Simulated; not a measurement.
# GeH− (singlet): one geometry, many settings at distance Ge1–H2 = 3.039 Å

Aim: run GeH− (singlet) at one geometry under a spread of methods and options, and see what each costs and gives.

Computed with an electronic-structure code, Gaussian basis. Level: the settings change from run to run.

21 further runs of the same task are left out: 4 for a known fault of the program, 14 that didn't finish, 3 set aside as unsound or not needed.

### 1 What is computed

The geometry derives from a PBE0/def2-TZVPD stationary point (not a proven minimum). One bond is set to the value named and the two fragments are kept rigid. No spin-orbit coupling is included. The filled d shell of Ge may be among the frozen orbitals whatever the setting's name suggests; the logs give the count.

2 atoms, charge -1, spin multiplicity 1.

Atoms are counted from 1 here; the program's logs count them from 0.

No contacts short enough for the rule that draws bonds.

### 2 BCCD(T) on RHF/aug-cc-pVDZ

The input, in.yaml:

```yaml
crystal:
  periodic: [false, false, false]
  atoms:
    - {symbol: Ge, position_ang: [0.000000, 0.000000, 0.000000]}
    - {symbol: H, position_ang: [0.000000, 0.000000, 3.039000]}
basis:
  gaussian: {orbitals: aug-cc-pVDZ}
total_charge: -1
magnetization: {spin_polarized: false}
correlation: {method: bccd_t, electrons: all}
accuracy: high
```

Run with:

```sh
$ dft run in.yaml --threads 1 --pin off --events-out ev --progress --plain --max-ram 2393MiB
```

What it wrote:

```text
Functional definition: HF
  name "HF"
  cite "Fock, Z. Phys. 61, 126 (1930) doi:10.1007/BF01340294"
  parent pbe
  exchange = exact_x
  correlation = 0
771 factors; integrals over basis functions are off by at most 4.4e-9 eV
mean field evaluation 1: about -56481.7708 eV, gradient 1.6e1 eV
mean field evaluation 2: about -56481.7882 eV, gradient 1.6e1 eV
mean field evaluation 4: about -56484.2691 eV, gradient 1.8e0 eV
mean field evaluation 8: about -56484.3368 eV, gradient 2.1e-1 eV
mean field evaluation 16: about -56484.3379 eV, gradient 2.0e-7 eV
mean field evaluation 32: about -56467.7784 eV, gradient 1.8e1 eV
mean field evaluation 64: about -56484.3379 eV, gradient 1.8e-8 eV
mean field evaluation 96: about -56481.5446 eV, gradient 1.4e1 eV
mean field evaluation 128: about -56481.2837 eV, gradient 7.2e0 eV
mean field evaluation 160: about -56474.3323 eV, gradient 4.8e0 eV
mean field evaluation 192: about -56459.5863 eV, gradient 4.9e0 eV
mean field evaluation 224: about -56484.3379 eV, gradient 3.1e-4 eV
mean field evaluation 256: about -56475.7199 eV, gradient 1.0e-2 eV
mean field evaluation 288: about -56469.3745 eV, gradient 9.5e0 eV
mean field evaluation 320: about -56484.3378 eV, gradient 5.6e-2 eV
mean field evaluation 352: about -56474.5358 eV, gradient 1.5e1 eV
mean field evaluation 384: about -56481.6674 eV, gradient 1.0e1 eV
mean field -56484.33791771 eV, -2075.7611320165 hartree, gradient 1.5e-8 eV, S^2 0.000000; 8 other end points of the search recorded, 0 dependent functions left out; unrestricted orbitals would lower it
mean field evaluation 416: about -56485.5110 eV, gradient 1.0e0 eV
mean field evaluation 448: about -56484.3379 eV, gradient 2.3e-5 eV
determinant -56484.33791771 eV, -2075.7611320165 hartree, with singles and doubles -56488.34809859 eV, -2075.9085034457 hartree
determinant -56482.57386088 eV, -2075.6963041236 hartree, with singles and doubles -56486.50934863 eV, -2075.8409306309 hartree
unrestricted determinant -56485.74666626 eV, -2075.8129025709 hartree, S^2 1.7253
reference -56484.33791771 eV, -2075.7611320165 hartree; 17, 17 occupied and 28, 28 virtual orbitals, 771 factors
second order -3.08616658 eV of doubles, -0.00000000 eV of singles
cycle   1  -4.00152111 eV  change    8.7e-3 eV  update   3.7e-2
cycle   2  -3.99792075 eV  change    3.6e-3 eV  update   1.3e-2
cycle   3  -3.99994192 eV  change   -2.0e-3 eV  update   8.8e-3
cycle   4  -3.99961533 eV  change    3.3e-4 eV  update   6.8e-3
cycle   5  -4.00689586 eV  change   -7.3e-3 eV  update   5.0e-3
cycle   6  -4.01200797 eV  change   -5.1e-3 eV  update   2.8e-3
cycle   7  -4.01482360 eV  change   -2.8e-3 eV  update   1.5e-3
cycle   8  -4.01603753 eV  change   -1.2e-3 eV  update   7.4e-4
cycle   9  -4.01625695 eV  change   -2.2e-4 eV  update   3.9e-4
cycle  10  -4.01627920 eV  change   -2.2e-5 eV  update   2.1e-4
cycle  11  -4.01626878 eV  change    1.0e-5 eV  update   1.1e-4
cycle  12  -4.01625683 eV  change    1.2e-5 eV  update   5.2e-5
cycle  13  -4.01626538 eV  change   -8.5e-6 eV  update   2.3e-5
cycle  14  -4.01626313 eV  change    2.2e-6 eV  update   1.1e-5
cycle  15  -4.01626150 eV  change    1.6e-6 eV  update   4.7e-6
cycle  16  -4.01626142 eV  change    8.5e-8 eV  update   2.2e-6
cycle  17  -4.01626115 eV  change    2.7e-7 eV  update   1.3e-6
cycle  18  -4.01626080 eV  change    3.5e-7 eV  update   1.0e-6
cycle  19  -4.01625980 eV  change    1.0e-6 eV  update   7.6e-7
cycle  20  -4.01625932 eV  change    4.8e-7 eV  update   5.0e-7
cycle  21  -4.01625891 eV  change    4.0e-7 eV  update   3.0e-7
cycle  22  -4.01625879 eV  change    1.2e-7 eV  update   1.8e-7
cycle  23  -4.01625856 eV  change    2.3e-7 eV  update   1.1e-7
cycle  24  -4.01625853 eV  change    3.2e-8 eV  update   6.7e-8
cycle  25  -4.01625791 eV  change    6.2e-7 eV  update   2.1e-7
cycle  26  -4.01625771 eV  change    2.0e-7 eV  update   1.1e-7
cycle  27  -4.01625760 eV  change    1.1e-7 eV  update   4.5e-8
cycle  28  -4.01625758 eV  change    1.6e-8 eV  update   2.1e-8
cycle  29  -4.01625758 eV  change   4.3e-10 eV  update   8.7e-9
cycle  30  -4.01625758 eV  change    1.1e-9 eV  update   4.1e-9
perturbative correction -0.25185268 eV, -0.0092554153 hartree
Total energy: -56488.60602797 eV, -2075.9179821754 hartree
```

It took 13 s on 1 thread of Arm Neoverse N1, shared host.

From the report: correlation -4.2681 eV; largest double amplitude 0.19.

### 3 HF/cc-pVTZ

The input, in.yaml:

```yaml
crystal:
  periodic: [false, false, false]
  atoms:
    - {symbol: Ge, position_ang: [0.000000, 0.000000, 0.000000]}
    - {symbol: H, position_ang: [0.000000, 0.000000, 3.039000]}
basis:
  gaussian: {orbitals: cc-pVTZ}
total_charge: -1
magnetization: {spin_polarized: false}
hamiltonian: {xc: hf}
output: {forces: true, orbitals: {seedname: orbitals}}
```

Same command.

What it wrote:

```text
Functional definition: HF
  name "HF"
  cite "Fock, Z. Phys. 61, 126 (1930) doi:10.1007/BF01340294"
  parent pbe
  exchange = exact_x
  correlation = 0
353 factors; integrals over basis functions are off by at most 1.6e-3 eV
mean field evaluation 1: about -56484.7427 eV, gradient 1.5e1 eV
mean field evaluation 2: about -56484.7581 eV, gradient 1.5e1 eV
mean field evaluation 4: about -56485.9584 eV, gradient 1.3e0 eV
mean field evaluation 8: about -56485.9668 eV, gradient 5.9e-2 eV
mean field evaluation 16: about -56484.7662 eV, gradient 1.4e1 eV
mean field -56485.96675788 eV, -2075.8209907889 hartree, gradient 1.7e-5 eV, S^2 0.000000; 0 other end points of the search recorded, 0 dependent functions left out
the calculation of the forces begins
reference -56485.96675788 eV, -2075.8209907889 hartree; 17, 17 occupied and 40, 40 virtual orbitals, 353 factors
Total energy: -56485.96675788 eV, -2075.8209907889 hartree
Atom 0 at     0.000000     0.000000     0.000000 Å, force    -0.000000     0.000000     1.144078 eV/Å
Atom 1 at     0.000000     0.000000     3.039000 Å, force     0.000000    -0.000000    -1.144078 eV/Å
Dipole moment:    -0.000000     0.000000    -1.735604 e Å
```

Wall time 0.78 s (1 thread of Arm Neoverse N1, shared host).

### 4 HF/6-31G*

The input, in.yaml:

```yaml
crystal:
  periodic: [false, false, false]
  atoms:
    - {symbol: Ge, position_ang: [0.000000, 0.000000, 0.000000]}
    - {symbol: H, position_ang: [0.000000, 0.000000, 3.039000]}
basis:
  gaussian: {orbitals: "6-31G*", fitting: {mean_field: def2-universal-jkfit}}
total_charge: -1
magnetization: {spin_polarized: true, initial_magnetization: 0}
hamiltonian: {xc: hf}
accuracy: high
output: {forces: true, orbitals: {seedname: orbitals}}
```

Launched as before.

What it wrote:

```text
Functional definition: HF
  name "HF"
  cite "Fock, Z. Phys. 61, 126 (1930) doi:10.1007/BF01340294"
  parent pbe
  exchange = exact_x
  correlation = 0
284 factors; integrals over basis functions are off by at most 1.9e-1 eV
mean field evaluation 1: about -56475.4827 eV, gradient 1.0e1 eV
mean field evaluation 2: about -56476.5914 eV, gradient 6.9e0 eV
mean field evaluation 4: about -56476.7288 eV, gradient 3.2e-1 eV
mean field evaluation 8: about -56476.9295 eV, gradient 1.3e0 eV
mean field evaluation 16: about -56477.9218 eV, gradient 3.1e-2 eV
mean field evaluation 32: about -56477.8148 eV, gradient 6.8e0 eV
mean field evaluation 64: about -56478.3621 eV, gradient 2.7e0 eV
mean field evaluation 96: about -56476.8339 eV, gradient 4.8e0 eV
mean field evaluation 128: about -56477.1174 eV, gradient 9.1e-1 eV
mean field evaluation 160: about -56476.7168 eV, gradient 1.0e0 eV
mean field evaluation 192: about -56477.9214 eV, gradient 9.4e-2 eV
mean field -56478.45824594 eV, -2075.5450580643 hartree, gradient 2.2e-8 eV, S^2 1.782038; 14 other end points of the search recorded, 0 dependent functions left out
the calculation of the forces begins
reference -56478.45824594 eV, -2075.5450580643 hartree; 17, 17 occupied and 20, 20 virtual orbitals, 284 factors
Total energy: -56478.45824594 eV, -2075.5450580643 hartree
Atom 0 at     0.000000     0.000000     0.000000 Å, force     0.000000     0.000000     0.494176 eV/Å
Atom 1 at     0.000000     0.000000     3.039000 Å, force    -0.000000    -0.000000    -0.494176 eV/Å
Dipole moment:     0.000000    -0.000000    -0.297327 e Å
```

Wall time 3 s (1 thread of Arm Neoverse N1, shared host).

From the report: ⟨S²⟩ of the determinant 1.782 (pure singlet: 0.00). The determinant is far from a pure spin state, so its energy mixes those of several spin states (harmless only where they are near-degenerate, as at dissociation).

### 5 CISDT/cc-pVDZ

The input, in.yaml:

```yaml
crystal:
  periodic: [false, false, false]
  atoms:
    - {symbol: Ge, position_ang: [0.000000, 0.000000, 0.000000]}
    - {symbol: H, position_ang: [0.000000, 0.000000, 3.039000]}
basis:
  gaussian: {orbitals: cc-pVDZ}
total_charge: -1
correlation: {active_space: {ras: {orbitals: [3, 0, 15], electrons: 6, max_holes: 3, max_particles: 3}, fixed_orbitals: true}}
```

The command is unchanged.

What it wrote:

```text
Functional definition: HF
  name "HF"
  cite "Fock, Z. Phys. 61, 126 (1930) doi:10.1007/BF01340294"
  parent pbe
  exchange = exact_x
  correlation = 0
374 factors; integrals over basis functions are off by at most 4.0e-4 eV
mean field evaluation 1: about -56482.7123 eV, gradient 1.2e1 eV
mean field evaluation 2: about -56482.7140 eV, gradient 1.2e1 eV
mean field evaluation 4: about -56483.7142 eV, gradient 7.6e-1 eV
mean field evaluation 8: about -56483.7155 eV, gradient 2.0e-4 eV
mean field evaluation 16: about -56483.7155 eV, gradient 3.5e-4 eV
mean field evaluation 32: about -56483.7155 eV, gradient 2.4e-6 eV
mean field -56483.71551764 eV, -2075.7382592358 hartree, gradient 2.4e-6 eV, S^2 0.000000; 3 other end points of the search recorded, 0 dependent functions left out
reference -56483.71551764 eV, -2075.7382592358 hartree; 17, 17 occupied and 15, 15 virtual orbitals, 374 factors
state -56486.88417114 eV, -2075.8547051042 hartree
Total energy: -56486.88417114 eV, -2075.8547051042 hartree
```

Wall time 1.5 s (1 thread of Arm Neoverse N1, shared host).

From the report: 7,892 determinants.

### 6 MP2 on UHF/aug-cc-pVDZ

The input, in.yaml:

```yaml
crystal:
  periodic: [false, false, false]
  atoms:
    - {symbol: Ge, position_ang: [0.000000, 0.000000, 0.000000]}
    - {symbol: H, position_ang: [0.000000, 0.000000, 3.039000]}
basis:
  gaussian: {orbitals: aug-cc-pVDZ}
total_charge: -1
magnetization: {spin_polarized: true, initial_magnetization: 0}
correlation: {method: mp2, electrons: all}
scf: {lower_state_search: light}
```

Launched as before.

What it wrote:

```text
Functional definition: HF
  name "HF"
  cite "Fock, Z. Phys. 61, 126 (1930) doi:10.1007/BF01340294"
  parent pbe
  exchange = exact_x
  correlation = 0
493 factors; integrals over basis functions are off by at most 7.4e-4 eV
mean field evaluation 1: about -56481.7548 eV, gradient 1.1e1 eV
mean field evaluation 2: about -56481.7514 eV, gradient 1.1e1 eV
mean field evaluation 4: about -56484.2718 eV, gradient 1.3e0 eV
mean field evaluation 8: about -56484.3379 eV, gradient 1.2e-3 eV
mean field evaluation 16: about -56484.4197 eV, gradient 8.0e-1 eV
mean field evaluation 32: about -56484.9270 eV, gradient 1.0e0 eV
mean field evaluation 64: about -56482.8962 eV, gradient 5.0e0 eV
mean field evaluation 96: about -56484.7298 eV, gradient 2.5e-6 eV
mean field evaluation 128: about -56485.6894 eV, gradient 1.8e0 eV
mean field evaluation 160: about -56484.7298 eV, gradient 9.7e-4 eV
mean field evaluation 192: about -56485.2058 eV, gradient 3.6e-1 eV
mean field evaluation 224: about -56485.6457 eV, gradient 5.6e-1 eV
mean field evaluation 256: about -56485.1864 eV, gradient 3.4e-2 eV
mean field evaluation 288: about -56485.5143 eV, gradient 5.5e-3 eV
mean field -56485.74666404 eV, -2075.8129024892 hartree, gradient 2.4e-6 eV, S^2 1.725320; 23 other end points of the search recorded, 0 dependent functions left out
reference -56485.74666404 eV, -2075.8129024892 hartree; 17, 17 occupied and 28, 28 virtual orbitals, 493 factors
second order -2.32589591 eV of doubles, -0.00000000 eV of singles
Total energy: -56488.07255995 eV, -2075.8983775874 hartree
```

It took 9 s on 1 thread of Arm Neoverse N1, shared host.

From the report: ⟨S²⟩ of the determinant 1.725 (pure singlet: 0.00). The determinant is far from a pure spin state, so its energy mixes those of several spin states (harmless only where they are near-degenerate, as at dissociation).

[end of part 1 of 2]
